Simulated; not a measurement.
# WSe₂: the γ surface of a lattice plane

Aim: map the energy of WSe₂ (P-6m2, No. 187; 6 atoms in the cell) over two coordinates, and find its wells, ridges and stiffness.

Program: an electronic-structure code. Level of theory: DFT LDA+D3(BJ), scalar-relativistic, plane waves, PAW. These are calculated values, not measurements.

5 further runs of the same task are left out: 1 that didn't finish, 4 set aside as unsound or not needed. Runs told in other sessions of the task aren't counted.

**1. The starting structure**

It takes space group P-6m2 (No. 187, hexagonal). Conventional cell: a = 3.207 Å, b = 3.207 Å, c = 6.746 Å, α = 90.00°, β = 90.00°, γ = 120.00°. Around W (site symmetry -6m2) lie 6 Se at 2.50 Å. Se (site symmetry 3m) has 3 W at 2.50 Å in its first shell of neighbours.

As a file:

```
CELL_PARAMETERS angstrom
3.20704 0.00000 0.00000
-1.60352 2.77738 0.00000
0.00000 0.00000 6.74642
ATOMIC_POSITIONS crystal
W 0.00000 0.00000 0.00000
Se 0.33333 0.66667 0.24802
Se 0.33333 0.66667 0.75198
```

It goes back to an entry of the Materials Project, which need not be the stable form.

This cell was relaxed beforehand with the same method: volume 20.03 Å³/atom, gap on the mesh 1.06 eV.

**2. The zero of the map: the relaxed cell repeated 2 times**

Contents of input.yaml:

```yaml
crystal:
  lattice:
    - [-3.2070427331, 0.0, 0.0]
    - [-1.6035213665, -2.7773804779, 0.0]
    - [0.0, 0.0, 13.4928484138]
  atoms:
    - { symbol: W, position: [0.0, 0.0, 0.0] }
    - { symbol: W, position: [0.0, 0.0, 0.5] }
    - { symbol: Se, position: [0.3333333333, 0.3333333333, 0.1240093592] }
    - { symbol: Se, position: [0.3333333333, 0.3333333333, 0.6240093592] }
    - { symbol: Se, position: [0.3333333333, 0.3333333333, 0.3759906408] }
    - { symbol: Se, position: [0.3333333333, 0.3333333333, 0.8759906408] }
basis:
  ecutwfc: 420
kpoints:
  mp_grid: { grid: [10, 10, 2] }
hamiltonian:
  xc: lda
  pseudopotentials: { kind: paw, paw: { folder: soft_1 } }
  dispersion: d3bj
scf:
  occupations: { method: gaussian, width: 0.05 }
output:
  forces: true
  stress: true
  eigenvalues: true
```

The run is started by

```sh
> dft run input.yaml --threads 2 --pin off --max-ram 4096MiB --backend cpu --events-out ev --progress --plain --runs-dir out
```

The log of the run, cut to the lines that bear on the results:

```text
Warning: <dir> the record states the generating functional pbe (its physics header spells it `PBE`), which answers neither for hamiltonian.xc's functional nor for the lda family's — results may be inconsistent (PPs are generated against a specific XC)
[...]
Warning: the engine holds no damping parameters fitted to this dispersion correction and functional, so the run takes those fitted to pbe (hamiltonian.dispersion, under Limitations)
Warning: RAYON_NUM_THREADS=2 ignored (pool sized by the plan → 2); use --threads N
[...]
Pseudopotentials: kind: paw
Pseudopotential: W, paw, valence charge 14, recommended cutoff 420 eV (normal), <dir>
Pseudopotential: Se, paw, valence charge 16, recommended cutoff 420 eV (normal), <dir>
Functional definition: SPW92
[...]
Crystal: 6 atoms, lattice volume = 120.183 Å³
Basis set: ecut = 420 eV, 2397 PW (Γ)
Bands: 56, of which v1, the nominal top of the filled ones, is band 46 counted from 1 (45 counted from 0)
Symmetry: 24 space group operations
Space group: P-6m2 (ITA 187), of the structure as read, at distance tolerance 4.9e-5 Å
k-points: 28 of 200 (time reversal used)
[...]
SCF iter   1: F=—  HF=-41802.215123 eV  |F-HF|=—  |Δ(HF+E_count)|=         —  Δρ=3.88e-2  dr2=8.09e0  ethr=3.10e-3  ⟨swp⟩=6.7  Hψ=5750  notcnv=0
[...]
SCF iter   9: F=-41800.643229 eV  HF=-41800.643229 eV  |F-HF|=7.55e-9  |Δ(HF+E_count)|=   2.48e-7  Δρ=6.10e-6  dr2=2.98e-8  ethr=1.09e-10  ⟨swp⟩=11.0  Hψ=6576  notcnv=0
[...]
SCF converged after 9 iterations
Free energy (F): -41800.643229 eV
[...]
E sigma→0 (E₀):  -41800.643229 eV
Fermi energy:    12.810738 eV
[...]
--- Forces (eV/Å), atoms counted from 1 ---
  atom   1  W      0.00000000    -0.00000000     0.00000000
  atom   2  W      0.00000000    -0.00000000     0.00000000
  atom   3  Se     0.00000000     0.00000000    -0.00076294
  atom   4  Se    -0.00000000     0.00000000    -0.00076294
  atom   5  Se     0.00000000     0.00000000     0.00076294
  atom   6  Se    -0.00000000     0.00000000     0.00076294
[...]
--- Stress (GPa, compression-positive) ---
       -0.000457      -0.000000       0.000000
       -0.000000      -0.000457       0.000000
        0.000000       0.000000      -0.001205
  P = ⅓ Tr σ = -0.0007 GPa (-0.007 kbar)
--- Band table (eV; the first three rows and the last of 28) ---
[...]
```

Wall time 16 s (2 threads of Arm Neoverse N1, shared host); peak memory 0.42 GiB.

**3. Changed: ecutwfc left out**

Changes to input.yaml since step 2:

```diff
@@ -12,4 +12,2 @@
     - { symbol: Se, position: [0.3333333333, 0.3333333333, 0.8759906408] }
-basis:
-  ecutwfc: 420
 kpoints:
@@ -24,3 +22,3 @@
   forces: true
+  eigenvalues: true
   stress: true
-  eigenvalues: true
```

The run is started by

```sh
> dft run input.yaml --threads 2 --pin off --max-ram 4096MiB --backend cpu --events-out ev --progress --plain --runs-dir out
```

The log of the run, cut to the lines that bear on the results:

```text
Warning: <dir> the record states the generating functional pbe (its physics header spells it `PBE`), which answers neither for hamiltonian.xc's functional nor for the lda family's — results may be inconsistent (PPs are generated against a specific XC)
[...]
Warning: the engine holds no damping parameters fitted to this dispersion correction and functional, so the run takes those fitted to pbe (hamiltonian.dispersion, under Limitations)
Warning: RAYON_NUM_THREADS=2 ignored (pool sized by the plan → 2); use --threads N
[...]
[... 4 set-up lines as earlier in the session ...]
[...]
Crystal: 6 atoms, lattice volume = 120.183 Å³
Basis set: ecut = 420 eV, 2397 PW (Γ)
Bands: 56, of which v1, the nominal top of the filled ones, is band 46 counted from 1 (45 counted from 0)
[... 2 set-up lines as earlier in the session ...]
k-points: 28 of 200 (time reversal used)
[...]
SCF iter   1: F=—  HF=-41802.215123 eV  |F-HF|=—  |Δ(HF+E_count)|=         —  Δρ=3.88e-2  dr2=8.09e0  ethr=3.10e-3  ⟨swp⟩=6.7  Hψ=5750  notcnv=0
[...]
SCF iter   9: F=-41800.643229 eV  HF=-41800.643229 eV  |F-HF|=7.55e-9  |Δ(HF+E_count)|=   2.48e-7  Δρ=6.10e-6  dr2=2.98e-8  ethr=1.09e-10  ⟨swp⟩=11.0  Hψ=6576  notcnv=0
[...]
SCF converged after 9 iterations
Free energy (F): -41800.643229 eV
[...]
E sigma→0 (E₀):  -41800.643229 eV
Fermi energy:    12.810738 eV
[...]
--- Forces (eV/Å), atoms counted from 1 ---
  atom   1  W      0.00000000    -0.00000000     0.00000000
  atom   2  W      0.00000000    -0.00000000     0.00000000
  atom   3  Se     0.00000000     0.00000000    -0.00076294
  atom   4  Se    -0.00000000     0.00000000    -0.00076294
  atom   5  Se     0.00000000     0.00000000     0.00076294
  atom   6  Se    -0.00000000     0.00000000     0.00076294
[...]
--- Stress (GPa, compression-positive) ---
       -0.000457      -0.000000       0.000000
       -0.000000      -0.000457       0.000000
        0.000000       0.000000      -0.001205
  P = ⅓ Tr σ = -0.0007 GPa (-0.007 kbar)
--- Band table (eV; the first three rows and the last of 28) ---
[...]
```

Run time: 16 s. Hardware: 2 threads of Arm Neoverse N1, shared host; peak memory 0.42 GiB.

| run | ending | energy change | pressure (GPa) | gap (eV) | force (eV/Å) | cycles | time |
| --- | --- | --- | --- | --- | --- | --- | --- |
| step 2 | converged | 0 | 0.0 | 1.10 | 0.00 | 9 | 16 s |
| variant | converged | 0.0 meV/atom | 0.0 | 1.10 | 0.00 | 9 | 16 s |

The changed keys (ecutwfc) make no visible difference here (energy 0.0 meV/atom).

**4. Setting up the map**

Gamma surface: rigid slide across a plane, one fault a cell; the plane is (0 0 1) of the conventional cell, and the faces at the cut hold Se and Se.

- slide along a1: 12 values from 0.000 to 0.917, periodic
- slide along a2: 12 values from 0.000 to 0.917, periodic

Nothing else is relaxed (rigid halves, spacing across the cut fixed). Energies count from the perfect crystal. Points are written as (first, second).

The two vectors of the plane (Å): (-3.207, 0.000, 0.000); (-1.604, -2.777, 0.000).

Of the runs on the grid, 7 are shown in the steps below; the others differ only in the two coordinates.

**5. The run at (2/12, 2/12) of the map's two axes**

Contents of input.yaml:

```yaml
crystal:
  lattice:
    - [-3.2070427331, 0.0, 0.0]
    - [-1.6035213665, -2.7773804779, 0.0]
    - [-0.8017606833, -0.4628967463, 13.4928484138]
  atoms:
    - { symbol: W, position: [-0.125, -0.125, 0.75] }
    - { symbol: W, position: [-0.0416666667, -0.0416666667, 0.25] }
    - { symbol: Se, position: [0.1876651068, 0.1876651068, 0.8740093592] }
    - { symbol: Se, position: [0.2709984401, 0.2709984401, 0.3740093592] }
    - { symbol: Se, position: [0.3123348932, 0.3123348932, 0.1259906408] }
    - { symbol: Se, position: [0.2290015599, 0.2290015599, 0.6259906408] }
basis:
  ecutwfc: 420
kpoints:
  mp_grid: { grid: [10, 10, 2] }
hamiltonian:
  xc: lda
  pseudopotentials: { kind: paw, paw: { folder: soft_1 } }
  dispersion: d3bj
scf:
  occupations: { method: gaussian, width: 0.05 }
output:
  forces: true
  stress: true
  eigenvalues: true
```

The run is started by

```sh
> dft run input.yaml --threads 2 --pin off --max-ram 4096MiB --backend cpu --events-out ev --progress --plain --runs-dir out
```

The log of the run, cut to the lines that bear on the results:

```text
Warning: <dir> the record states the generating functional pbe (its physics header spells it `PBE`), which answers neither for hamiltonian.xc's functional nor for the lda family's — results may be inconsistent (PPs are generated against a specific XC)
[...]
Warning: the engine holds no damping parameters fitted to this dispersion correction and functional, so the run takes those fitted to pbe (hamiltonian.dispersion, under Limitations)
Warning: RAYON_NUM_THREADS=2 ignored (pool sized by the plan → 2); use --threads N
[...]
[... 4 set-up lines as earlier in the session ...]
[...]
Crystal: 6 atoms, lattice volume = 120.183 Å³
Basis set: ecut = 420 eV, 2399 PW (Γ)
Bands: 56, of which v1, the nominal top of the filled ones, is band 46 counted from 1 (45 counted from 0)
Symmetry: 2 space group operations
Space group: Cm (ITA 8), of the structure as read, at distance tolerance 4.9e-5 Å
k-points: 62 of 200 (time reversal used)
[...]
SCF iter   1: F=—  HF=-41802.250632 eV  |F-HF|=—  |Δ(HF+E_count)|=         —  Δρ=3.88e-2  dr2=8.04e0  ethr=3.10e-3  ⟨swp⟩=6.7  Hψ=12809  notcnv=0  defer=2
[...]
SCF iter  10: F=-41800.694414 eV  HF=-41800.694414 eV  |F-HF|=2.01e-8  |Δ(HF+E_count)|=   1.06e-7  Δρ=4.41e-6  dr2=4.16e-8  ethr=1.09e-10  ⟨swp⟩=10.1  Hψ=13876  notcnv=0
[...]
SCF converged after 10 iterations
Free energy (F): -41800.694414 eV
[...]
E sigma→0 (E₀):  -41800.694414 eV
Fermi energy:    12.799066 eV
[...]
--- Forces (eV/Å), atoms counted from 1 ---
  atom   1  W      0.01673950     0.00966455     0.03212329
  atom   2  W     -0.01599023    -0.00923196    -0.02763568
  atom   3  Se     0.04939675     0.02851923     0.12930499
  atom   4  Se     0.00240425     0.00138809    -0.00354815
  atom   5  Se    -0.05273001    -0.03044368    -0.13231734
  atom   6  Se     0.00017776     0.00010263     0.00207035
[...]
--- Stress (GPa, compression-positive) ---
        0.025551       0.048814      -0.367424
        0.048814      -0.030815      -0.212132
       -0.367424      -0.212132      -0.907094
  P = ⅓ Tr σ = -0.3041 GPa (-3.041 kbar)
--- Band table (eV; the first three rows and the last of 62) ---
[...]
```

Run time: 36 s. Hardware: 2 threads of Arm Neoverse N1, shared host; peak memory 0.54 GiB.

Energy on the map's scale: −5.7 meV/Å².

**6. Grid point (2/12, 4/12) of the map's two axes**

Contents of input.yaml:

```yaml
crystal:
  lattice:
    - [-3.2070427331, 0.0, 0.0]
    - [-1.6035213665, -2.7773804779, 0.0]
    - [-1.0690142444, -0.9257934926, 13.4928484138]
  atoms:
    - { symbol: W, position: [-0.125, -0.25, 0.75] }
    - { symbol: W, position: [-0.0416666667, -0.0833333333, 0.25] }
    - { symbol: Se, position: [0.1876651068, 0.0419968803, 0.8740093592] }
    - { symbol: Se, position: [0.2709984401, 0.2086635469, 0.3740093592] }
    - { symbol: Se, position: [0.3123348932, 0.2913364531, 0.1259906408] }
    - { symbol: Se, position: [0.2290015599, 0.1246697864, 0.6259906408] }
basis:
  ecutwfc: 420
kpoints:
  mp_grid: { grid: [10, 10, 2] }
hamiltonian:
  xc: lda
  pseudopotentials: { kind: paw, paw: { folder: soft_1 } }
  dispersion: d3bj
scf:
  occupations: { method: gaussian, width: 0.05 }
output:
  forces: true
  stress: true
  eigenvalues: true
```

The run is started by

```sh
> dft run input.yaml --threads 2 --pin off --max-ram 4096MiB --backend cpu --events-out ev --progress --plain --runs-dir out
```

The log of the run, cut to the lines that bear on the results:

```text
[...]
SCF converged after 10 iterations
Free energy (F): -41800.723084 eV
[...]
E sigma→0 (E₀):  -41800.723084 eV
Fermi energy:    12.792778 eV
[...]
--- Forces (eV/Å), atoms counted from 1 ---
  atom   1  W      0.00865510     0.00426888     0.05016690
  atom   2  W     -0.00743128    -0.00475775    -0.04166602
  atom   3  Se     0.02125198     0.01485099     0.19972843
  atom   4  Se     0.00242785     0.00008135    -0.00524816
  atom   5  Se    -0.02609046    -0.01372915    -0.20549848
  atom   6  Se     0.00118479    -0.00071384     0.00251593
[...]
--- Stress (GPa, compression-positive) ---
       -0.023469       0.065331      -0.173793
        0.065331      -0.001338      -0.101885
       -0.173793      -0.101885      -1.398761
  P = ⅓ Tr σ = -0.4745 GPa (-4.745 kbar)
--- Band table (eV; the first three rows and the last of 104) ---
[...]
```

Wall time 60 s (2 threads of Arm Neoverse N1, shared host); peak memory 0.69 GiB.

Energy on the map's scale: −9.0 meV/Å².

**7. The run at (4/12, 4/12) of the map's two axes**

Contents of input.yaml:

```yaml
crystal:
  lattice:
    - [-3.2070427331, 0.0, 0.0]
    - [-1.6035213665, -2.7773804779, 0.0]
    - [-1.6035213665, -0.9257934926, 13.4928484138]
  atoms:
    - { symbol: W, position: [-0.25, -0.25, 0.75] }
    - { symbol: W, position: [-0.0833333333, -0.0833333333, 0.25] }
    - { symbol: Se, position: [0.0419968803, 0.0419968803, 0.8740093592] }
    - { symbol: Se, position: [0.2086635469, 0.2086635469, 0.3740093592] }
    - { symbol: Se, position: [0.2913364531, 0.2913364531, 0.1259906408] }
    - { symbol: Se, position: [0.1246697864, 0.1246697864, 0.6259906408] }
basis:
  ecutwfc: 420
kpoints:
  mp_grid: { grid: [10, 10, 2] }
hamiltonian:
  xc: lda
  pseudopotentials: { kind: paw, paw: { folder: soft_1 } }
  dispersion: d3bj
scf:
  occupations: { method: gaussian, width: 0.05 }
output:
  forces: true
  stress: true
  eigenvalues: true
```

The run is started by

```sh
> dft run input.yaml --threads 2 --pin off --max-ram 4096MiB --backend cpu --events-out ev --progress --plain --runs-dir out
```

The log of the run:

```text
[... 39 lines left out ...]
SCF 1 converged in 10 iterations: F = -41800.732187 eV  dr2 = 7.08e-8
SCF converged after 10 iterations
Free energy (F): -41800.732187 eV
Harris-Foulkes:  -41800.732187 eV  (|F-HF|=6.98e-8)
Internal energy: -41800.732187 eV  (E = F + TS)
E sigma→0 (E₀):  -41800.732187 eV
Fermi energy:    12.788926 eV
--- Per-component energies (eV) ---
  E_band       = -1738.124077
  E_kinetic    = 1300.799792
  E_local      = -12868.069097  (includes V_loc(G=0)·N_el)
  E_nonlocal   = -1439.988861
  E_hartree    = 6606.309027
  E_xc         = -876.001215
  E_vxc        = -832.073456  (∫ρ·V_xc dr)
  E_paw        = -24832.167802  (= ΣΔE_a)
  E_vpaw       = -1111.405407  (= ΣTr[D̂ρ^β])
  E_aug_tail   = -0.001164  (compensation charges beyond the density's cutoff)
  E_ewald      = -9698.227666
  E_disp       = -2.821140  (pairwise vdW)
  E_core_change = 9.435938  (= ΣΔE_core)
  E_smearing   = -0.000000  (= −TS)
  E_closure    = -0.000000  (closes the sum)
  Σ components = -41800.732187   (vs F -41800.732187, Δ=0.00e0)
--- Forces (eV/Å), atoms counted from 1 ---
  atom   1  W     -0.00010419    -0.00006015     0.05704381
  atom   2  W     -0.00002821    -0.00001629    -0.04451487
  atom   3  Se     0.00024063     0.00013893     0.22088317
  atom   4  Se     0.00022244     0.00012843    -0.00625756
  atom   5  Se    -0.00019428    -0.00011217    -0.22940768
  atom   6  Se    -0.00013628    -0.00007868     0.00224641
  max |Σ_I F_I| component: 6.71e-6 eV/Å
--- Stress (GPa, compression-positive) ---
       -0.018886      -0.000054       0.000291
       -0.000054      -0.018823       0.000168
        0.000291       0.000168      -1.552849
  P = ⅓ Tr σ = -0.5302 GPa (-5.302 kbar)
--- Band table (eV; the first three rows and the last of 62) ---
  k-point 0: bands = ["-61.7023", "-61.6871", "-35.5585", "-35.5585", "-35.5458", "-35.5458", "-35.5431", "-35.5431", "-35.5302", "-35.5302", "-35.5294", "-35.5294", "-35.5190", "-35.5190", "-35.5179", "-35.5133", "-35.5133", "-35.5080", "-35.5035", "-35.5035", "-35.5014", "-35.4925", "-26.0242", "-26.0081", "-25.7968", "-25.7968", "-25.7820", "-25.7820", "-3.1428", "-2.9809", "-1.8776", "-1.5962", "5.1409", "5.9840", "8.6861", "9.8028", "9.8028", "9.8180", "9.8180", "10.8751", "11.0222", "11.0278", "11.0278", "11.0458", "11.0458", "12.2108", "15.3201", "15.3202", "15.3648", "15.3648", "15.5415", "15.5415", "15.5870", "15.5870", "17.1760"]
  k-point 1: bands = ["-61.7023", "-61.6871", "-35.5585", "-35.5585", "-35.5458", "-35.5458", "-35.5431", "-35.5431", "-35.5302", "-35.5302", "-35.5294", "-35.5294", "-35.5190", "-35.5190", "-35.5179", "-35.5133", "-35.5133", "-35.5080", "-35.5035", "-35.5035", "-35.5014", "-35.4925", "-26.0242", "-26.0081", "-25.7968", "-25.7968", "-25.7820", "-25.7820", "-3.0788", "-3.0597", "-1.7418", "-1.7198", "5.4785", "5.5330", "9.4909", "9.5864", "9.8004", "9.8004", "9.8205", "9.8205", "11.0209", "11.0209", "11.0527", "11.0527", "11.8783", "11.9516", "15.3019", "15.3019", "15.4186", "15.4186", "15.4723", "15.4724", "15.6209", "15.6209", "17.5385"]
  k-point 2: bands = ["-61.7009", "-61.6856", "-35.5585", "-35.5579", "-35.5458", "-35.5452", "-35.5431", "-35.5425", "-35.5303", "-35.5297", "-35.5296", "-35.5295", "-35.5193", "-35.5191", "-35.5176", "-35.5135", "-35.5133", "-35.5077", "-35.5037", "-35.5036", "-35.5011", "-35.4922", "-26.0178", "-26.0018", "-25.8273", "-25.8125", "-25.8038", "-25.7890", "-2.9755", "-2.8138", "-1.7877", "-1.5164", "5.3524", "6.1957", "8.5569", "9.3346", "9.3531", "9.9685", "9.9842", "10.0674", "10.7536", "10.7726", "10.8600", "11.0742", "11.4727", "12.0642", "14.6874", "14.9672", "15.0858", "15.1804", "15.2816", "15.3399", "15.6278", "15.6698", "18.0015"]
  k-point 61: bands = ["-61.6873", "-61.6720", "-35.5588", "-35.5524", "-35.5460", "-35.5434", "-35.5398", "-35.5371", "-35.5318", "-35.5305", "-35.5302", "-35.5243", "-35.5214", "-35.5197", "-35.5157", "-35.5149", "-35.5141", "-35.5059", "-35.5049", "-35.5042", "-35.4984", "-35.4894", "-26.1085", "-26.0938", "-25.9575", "-25.9415", "-25.8695", "-25.8548", "-0.8432", "-0.7200", "-0.6856", "-0.5592", "5.3610", "5.5025", "6.5287", "6.7635", "7.4996", "7.9581", "9.0883", "9.1035", "9.3189", "10.2143", "10.8689", "11.2980", "11.3997", "11.4151", "14.7633", "14.8702", "14.8845", "15.2331", "15.5449", "16.3137", "16.5531", "16.7867", "16.8046"]
```

It took 36 s on 2 threads of Arm Neoverse N1, shared host; peak memory 0.54 GiB.

On the map this point reads −10.0 meV/Å².

**8. Point (2/12, 5/12) of the map's two axes**

Contents of input.yaml:

```yaml
crystal:
  lattice:
    - [-3.2070427331, 0.0, 0.0]
    - [-1.6035213665, -2.7773804779, 0.0]
    - [-1.2026410249, -1.1572418658, 13.4928484138]
  atoms:
    - { symbol: W, position: [-0.125, -0.3125, 0.75] }
    - { symbol: W, position: [-0.0416666667, -0.1041666667, 0.25] }
    - { symbol: Se, position: [0.1876651068, -0.030837233, 0.8740093592] }
    - { symbol: Se, position: [0.2709984401, 0.1774961003, 0.3740093592] }
    - { symbol: Se, position: [0.3123348932, 0.280837233, 0.1259906408] }
    - { symbol: Se, position: [0.2290015599, 0.0725038997, 0.6259906408] }
basis:
  ecutwfc: 420
kpoints:
  mp_grid: { grid: [10, 10, 2] }
hamiltonian:
  xc: lda
  pseudopotentials: { kind: paw, paw: { folder: soft_1 } }
  dispersion: d3bj
scf:
  occupations: { method: gaussian, width: 0.05 }
output:
  forces: true
  stress: true
  eigenvalues: true
```

The run is started by

```sh
> dft run input.yaml --threads 2 --pin off --max-ram 4096MiB --backend cpu --events-out ev --progress --plain --runs-dir out
```

The log of the run, cut to the lines that bear on the results:

```text
Warning: <dir> the record states the generating functional pbe (its physics header spells it `PBE`), which answers neither for hamiltonian.xc's functional nor for the lda family's — results may be inconsistent (PPs are generated against a specific XC)
[...]
Warning: crystal.symmetry: narrowed to the stabiliser of the k-point mesh — unitary ops 2 → 1; excluded 1 operation that carries a point of the 10×10×2 mesh (shift [0, 0, 0]) off the mesh (the run samples exactly the mesh kpoints.mp_grid names, as under crystal.symmetry.detect: false, and [...]
Warning: the engine holds no damping parameters fitted to this dispersion correction and functional, so the run takes those fitted to pbe (hamiltonian.dispersion, under Limitations)
Warning: RAYON_NUM_THREADS=2 ignored (pool sized by the plan → 2); use --threads N
[...]
[... 4 set-up lines as earlier in the session ...]
[...]
Crystal: 6 atoms, lattice volume = 120.183 Å³
Basis set: ecut = 420 eV, 2397 PW (Γ)
Bands: 56, of which v1, the nominal top of the filled ones, is band 46 counted from 1 (45 counted from 0)
Symmetry: 1 space group operations
k-points: 104 of 200 (time reversal used)
[...]
SCF iter   1: F=—  HF=-41802.273175 eV  |F-HF|=—  |Δ(HF+E_count)|=         —  Δρ=3.87e-2  dr2=8.00e0  ethr=3.10e-3  ⟨swp⟩=6.7  Hψ=21541  notcnv=0  defer=1
[...]
SCF iter  10: F=-41800.727410 eV  HF=-41800.727410 eV  |F-HF|=4.44e-8  |Δ(HF+E_count)|=   1.43e-7  Δρ=4.70e-6  dr2=5.04e-8  ethr=1.09e-10  ⟨swp⟩=10.6  Hψ=23596  notcnv=0
[...]
SCF converged after 10 iterations
Free energy (F): -41800.727410 eV
[...]
E sigma→0 (E₀):  -41800.727410 eV
Fermi energy:    12.792934 eV
[...]
--- Forces (eV/Å), atoms counted from 1 ---
  atom   1  W      0.00404928    -0.00242916     0.05280629
  atom   2  W     -0.00284825     0.00166900    -0.04371674
  atom   3  Se     0.00738869    -0.00393750     0.21020058
  atom   4  Se     0.00198442    -0.00088380    -0.00549589
  atom   5  Se    -0.01184785     0.00652863    -0.21636883
  atom   6  Se     0.00127190    -0.00094609     0.00257665
[...]
--- Stress (GPa, compression-positive) ---
       -0.047656       0.057649      -0.071641
        0.057649       0.018917       0.041702
       -0.071641       0.041702      -1.472160
  P = ⅓ Tr σ = -0.5003 GPa (-5.003 kbar)
--- Band table (eV; the first three rows and the last of 104) ---
[...]
```

It took 60 s on 2 threads of Arm Neoverse N1, shared host; peak memory 0.69 GiB.

On the map this point reads −9.5 meV/Å².

(Part 1 of 2 ends here.)
